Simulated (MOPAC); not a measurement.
**C2HF3O2 (trifluoroacetic acid): PM6-D3H4**

What is the adiabatic ionisation energy of C2HF3O2 (trifluoroacetic acid) at PM6-D3H4? 

Program for the calculation: MOPAC 23.2.5.

**What was measured.**

From CRC Handbook of Chemistry and Physics, for the gas at 298.15 K: heat of formation -246.5 kcal/mol.

The results are compared with them further down.

**1. The system as given**

C2HF3O2: 8 atoms, total charge 0, spin state singlet. SMILES: `O=C(O)C(F)(F)F`. All atoms were displaced at random from a relaxed shape. The run starts from this shape.

Bond lengths: O1–C2 1.191 Å, C2–O3 1.363 Å, C2–C4 1.547 Å, C4–F5 1.313 Å, C4–F6 1.341 Å, C4–F7 1.348 Å, O3–H8 0.966 Å. Angles: O1–C2–O3 125.8°, O1–C2–C4 124.8°, O3–C2–C4 109.4°, C2–C4–F5 108.9°, C2–C4–F6 110.3°, C2–C4–F7 110.2°, F5–C4–F6 111.0°, F5–C4–F7 108.7°, F6–C4–F7 107.6°, C2–O3–H8 106.6°.

**2. A geometry optimisation at PM6-D3H4**

Input file job.mop:

```
PM6-D3H4 CYCLES=300 DISP GNORM=0.05 GRADIENTS MULLIK THREADS=1 AUX(PRECISION=6)
C2HF3O2
O=C(O)C(F)(F)F
O      1.715778    -0.310372     0.222983
C      0.525309    -0.330521     0.208183
O     -0.262297    -1.310680     0.735183
C     -0.368066     0.755944    -0.435384
F      0.401058     1.683022    -0.958360
F     -1.197598     1.278967     0.479553
F     -1.124337     0.218652    -1.412867
H      0.333742    -1.973538     1.107424
```

Started as:

```
$ mopac job.mop
```

job.out:

```text
MOPAC v23.2.5
PM6-D3H4 CALCULATION RESULTS
[...]
 *  GNORM      - EXIT WHEN GRADIENT NORM DROPS BELOW 0.050
[...]
           Empirical Formula: C2 H O2 F3  =     8 atoms
      MOLECULAR POINT GROUP   :   Cs
[...]
 CYCLE:     1 TIME:   0.008 TIME LEFT:  2.00D  GRAD.:    68.288 HEAT: -236.0336
[...]
 CYCLE:    30 TIME:   0.000 TIME LEFT:  2.00D  GRAD.:     0.038 HEAT: -239.4986
[...]
     SCF FIELD WAS ACHIEVED
[...]
                              SUM =       -239.49863 KCAL/MOL = FINAL HEAT OF FORMATION
          TOTAL ENERGY            =      -2255.44743 EV
          ELECTRONIC ENERGY       =      -6610.52040 EV
          CORE-CORE REPULSION     =       4355.07298 EV
          COSMO AREA              =        113.80 SQUARE ANGSTROMS
          COSMO VOLUME            =         99.30 CUBIC ANGSTROMS
          GRADIENT NORM           =          0.03778          =       0.01336 PER ATOM
          IONIZATION POTENTIAL    =         12.266282 EV
          HOMO LUMO ENERGIES (EV) =        -12.266 -0.847
          NO. OF FILLED LEVELS    =         21
          MOLECULAR WEIGHT        =        114.0239         POINT GROUP:  Cs
[...]
                             CARTESIAN COORDINATES
   1    O        1.752607197    -0.357756907     0.257703064
   2    C        0.555922661    -0.345193699     0.209932549
   3    O       -0.241900999    -1.313494060     0.730039222
   4    C       -0.358946761     0.726913617    -0.428283933
   5    F        0.331967939     1.729268915    -0.976909167
   6    F       -1.191014215     1.301824211     0.443971555
   7    F       -1.132613044     0.249099450    -1.406394915
   8    H        0.275891678    -2.054880924     1.165950292
           Empirical Formula: C2 H O2 F3  =     8 atoms
      MOLECULAR POINT GROUP   :   Cs
[...]
              NET ATOMIC CHARGES AND DIPOLE CONTRIBUTIONS
  ATOM NO.   TYPE          CHARGE      No. of ELECS.   s-Pop       p-Pop
    1          O          -0.401579        6.4016     1.85024     4.55134
    2          C           0.538390        3.4616     1.10528     2.35633
    3          O          -0.469029        6.4690     1.81524     4.65379
    4          C           0.375991        3.6240     1.18474     2.43927
    5          F          -0.131872        7.1319     1.97109     5.16078
    6          F          -0.132421        7.1324     1.97108     5.16134
    7          F          -0.132458        7.1325     1.97107     5.16138
    8          H           0.352978        0.6470     0.64702
 DIPOLE           X         Y         Z       TOTAL
 POINT-CHG.    -0.311    -1.496     0.836     1.742
 HYBRID         0.107    -0.199     0.116     0.254
 SUM           -0.204    -1.696     0.952     1.955
[...]
 * JOB ENDED NORMALLY *
[...]
```

It took 0.1 s on 1 thread of Arm Neoverse N1, shared host.

Step by step:

| step | energy from the first frame kept (eV) | largest force (eV/Å) |
| --- | --- | --- |
| 0 | 0.0000 | 1.6226 |
| 2 | -0.0711 | 1.8210 |
| 4 | -0.1225 | 1.0247 |
| 6 | -0.1443 | 0.3736 |
| 8 | -0.1472 | 0.1958 |
| 10 | -0.1483 | 0.0496 |
| 12 | -0.1489 | 0.1640 |
| 14 | -0.1498 | 0.0386 |
| 16 | -0.1501 | 0.0300 |
| 18 | -0.1502 | 0.0094 |
| 20 | -0.1503 | 0.0039 |
| 22 | -0.1503 | 0.0017 |
| 24 | -0.1503 | 0.0016 |
| 26 | -0.1503 | 0.0020 |
| 28 | -0.1503 | 0.0016 |
| 29 | -0.1503 | 0.0011 |

After the run. Bond lengths: O1–C2 1.198 Å, C2–O3 1.358 Å, C2–C4 1.547 Å, C4–F5 1.335 Å, C4–F6 1.336 Å, C4–F7 1.336 Å, O3–H8 1.004 Å. Angles: O1–C2–O3 124.3°, O1–C2–C4 127.9°, O3–C2–C4 107.7°, C2–C4–F5 112.6°, C2–C4–F6 113.4°, C2–C4–F7 113.4°, F5–C4–F6 105.5°, F5–C4–F7 105.5°, F6–C4–F7 105.7°, C2–O3–H8 112.9°.

**3. The doublet cation: a structure relaxation at PM6-D3H4**

Input file job.mop:

```
PM6-D3H4 UHF DISP CYCLES=300 GNORM=0.05 CHARGE=1 DOUBLET AUX(PRECISION=9) THREADS=1
C2HF3O2

O 1.752607 1 -0.357757 1 0.257703 1
C 0.555923 1 -0.345194 1 0.209933 1
O -0.241901 1 -1.313494 1 0.730039 1
C -0.358947 1 0.726914 1 -0.428284 1
F 0.331968 1 1.729269 1 -0.976909 1
F -1.191014 1 1.301824 1 0.443972 1
F -1.132613 1 0.249099 1 -1.406395 1
H 0.275892 1 -2.054881 1 1.165950 1
```

Started as:

```
$ mopac job.mop
```

job.out:

```text
MOPAC v23.2.5
PM6-D3H4 CALCULATION RESULTS
[...]
 *  GNORM      - EXIT WHEN GRADIENT NORM DROPS BELOW 0.050
[...]
           Empirical Formula: C2 H O2 F3  =     8 atoms
      MOLECULAR POINT GROUP   :   Cs
[...]
 CYCLE:     1 TIME:   0.008 TIME LEFT:  2.00D  GRAD.:   163.898 HEAT:  27.61872
[...]
 CYCLE:    25 TIME:   0.000 TIME LEFT:  2.00D  GRAD.:     0.049 HEAT:  20.32349
[...]
     SCF FIELD WAS ACHIEVED
[...]
                              SUM =         20.32349 KCAL/MOL = FINAL HEAT OF FORMATION
          TOTAL ENERGY            =      -2244.18005 EV
          ELECTRONIC ENERGY       =      -6591.44264 EV
          CORE-CORE REPULSION     =       4347.26259 EV
          COSMO AREA              =        114.22 SQUARE ANGSTROMS
          COSMO VOLUME            =         99.74 CUBIC ANGSTROMS
          GRADIENT NORM           =          0.04861          =       0.01718 PER ATOM
          IONIZATION POTENTIAL    =         18.873135 EV
          ALPHA SOMO LUMO (EV)    =        -19.518 -7.446
          BETA  SOMO LUMO (EV)    =        -18.873-10.186
          NO. OF ALPHA ELECTRONS  =         21
          NO. OF BETA  ELECTRONS  =         20
          MOLECULAR WEIGHT        =        114.0239         POINT GROUP:  Cs
[...]
                             CARTESIAN COORDINATES
   1    O        1.737938749    -0.264686142     0.171067330
   2    C        0.489614140    -0.401645860     0.237157385
   3    O       -0.242984794    -1.335002828     0.772246990
   4    C       -0.399200630     0.769283103    -0.454491935
   5    F        0.406318614     1.695752022    -0.935715763
   6    F       -1.193899021     1.296350311     0.454834612
   7    F       -1.110735659     0.244986443    -1.431888774
   8    H        0.301256170    -2.104248004     1.224128810
           Empirical Formula: C2 H O2 F3  =     8 atoms
      MOLECULAR POINT GROUP   :   Cs
[...]
              NET ATOMIC CHARGES AND DIPOLE CONTRIBUTIONS
  ATOM NO.   TYPE          CHARGE      No. of ELECS.   s-Pop       p-Pop
    1          O           0.193879        5.8061     1.90409     3.90203
    2          C           0.264831        3.7352     1.17948     2.55569
    3          O          -0.184807        6.1848     1.81693     4.36788
    4          C           0.447928        3.5521     1.17997     2.37211
    5          F          -0.049261        7.0493     1.97171     5.07755
    6          F          -0.029546        7.0295     1.97193     5.05762
    7          F          -0.030182        7.0302     1.97193     5.05825
    8          H           0.387158        0.6128     0.61284
 DIPOLE           X         Y         Z       TOTAL
 POINT-CHG.     2.846    -4.060     2.391     5.505
 HYBRID         0.503    -0.674     0.397     0.931
 SUM            3.349    -4.735     2.789     6.435
[...]
                    (S**2)  =    0.812343
[...]
 * JOB ENDED NORMALLY *
[...]
```

Wall time 0.12 s (1 thread of Arm Neoverse N1, shared host).

The path in brief:

| step | energy from the first frame kept (eV) | largest force (eV/Å) |
| --- | --- | --- |
| 0 | 0.0000 | 4.7712 |
| 1 | -0.2115 | 2.1777 |
| 2 | -0.2397 | 1.3656 |
| 3 | -0.2787 | 0.8304 |
| 4 | -0.2814 | 0.9492 |
| 5 | -0.2889 | 0.9524 |
| 6 | -0.2890 | 1.0009 |
| 7 | -0.3039 | 0.4107 |
| 8 | -0.3080 | 0.1924 |
| 9 | -0.3096 | 0.2842 |
| 10 | -0.3134 | 0.1712 |
| 11 | -0.3146 | 0.0778 |
| 12 | -0.3149 | 0.0453 |
| 13 | -0.3151 | 0.0544 |
| 14 | -0.3155 | 0.0607 |
| 15 | -0.3157 | 0.0316 |
| 16 | -0.3158 | 0.0328 |
| 17 | -0.3160 | 0.0353 |
| 18 | -0.3162 | 0.0481 |
| 19 | -0.3163 | 0.0236 |
| 20 | -0.3163 | 0.0086 |
| 21 | -0.3163 | 0.0091 |
| 22 | -0.3164 | 0.0018 |
| 23 | -0.3164 | 0.0014 |
| 24 | -0.3164 | 0.0011 |

After the run. Bond lengths: O1–C2 1.258 Å, C2–O3 1.302 Å, C2–C4 1.625 Å, C4–F5 1.319 Å, C4–F6 1.318 Å, C4–F7 1.318 Å, O3–H8 1.045 Å. Angles: O1–C2–O3 131.2°, O1–C2–C4 116.2°, O3–C2–C4 112.6°, C2–C4–F5 109.1°, C2–C4–F6 108.9°, C2–C4–F7 108.9°, F5–C4–F6 109.8°, F5–C4–F7 109.8°, F6–C4–F7 110.2°, C2–O3–H8 114.4°.

**4. What came out**

Level: PM6-D3H4.

| quantity | value |
| --- | --- |
| run 1, PM6-D3H4: total energy at the end | -82.88616 Eh |
| run 1, PM6-D3H4: dipole moment | 1.96 D |
| run 1, PM6-D3H4: HOMO energy | -12.27 eV |
| run 1, PM6-D3H4: LUMO energy | -0.85 eV |
| run 1, PM6-D3H4: HOMO–LUMO gap | 11.42 eV |
| run 1, PM6-D3H4: dispersion energy | -1.81 kJ/mol |
| run 1, PM6-D3H4: heat of formation | -239.5 kcal/mol |
| doublet cation: total energy at the end | -82.47210 Eh |
| doublet cation: HOMO energy (α spin) | -19.52 eV |
| doublet cation: dispersion energy | -1.85 kJ/mol |
| doublet cation: heat of formation | 20.3 kcal/mol |
| doublet cation: ⟨S²⟩ | 0.812 |
| adiabatic ionisation energy (to the doublet cation, no zero-point term) | 11.267 eV |

The adiabatic ionisation energy (to the doublet cation, no zero-point term) is 11.27 eV (260 kcal/mol). The optimisation (run 1, PM6-D3H4) took 29 steps and changed the energy by -0.150 eV. Mulliken charges (run 1, PM6-D3H4) run from -0.51 on O3 to +0.57 on C2. The measured heat of formation at 298 K is -246.5 kcal/mol (CRC Handbook of Chemistry and Physics); the method is off by +7.0 kcal/mol. The optimisation (doublet cation) took 24 steps and changed the energy by -0.316 eV.
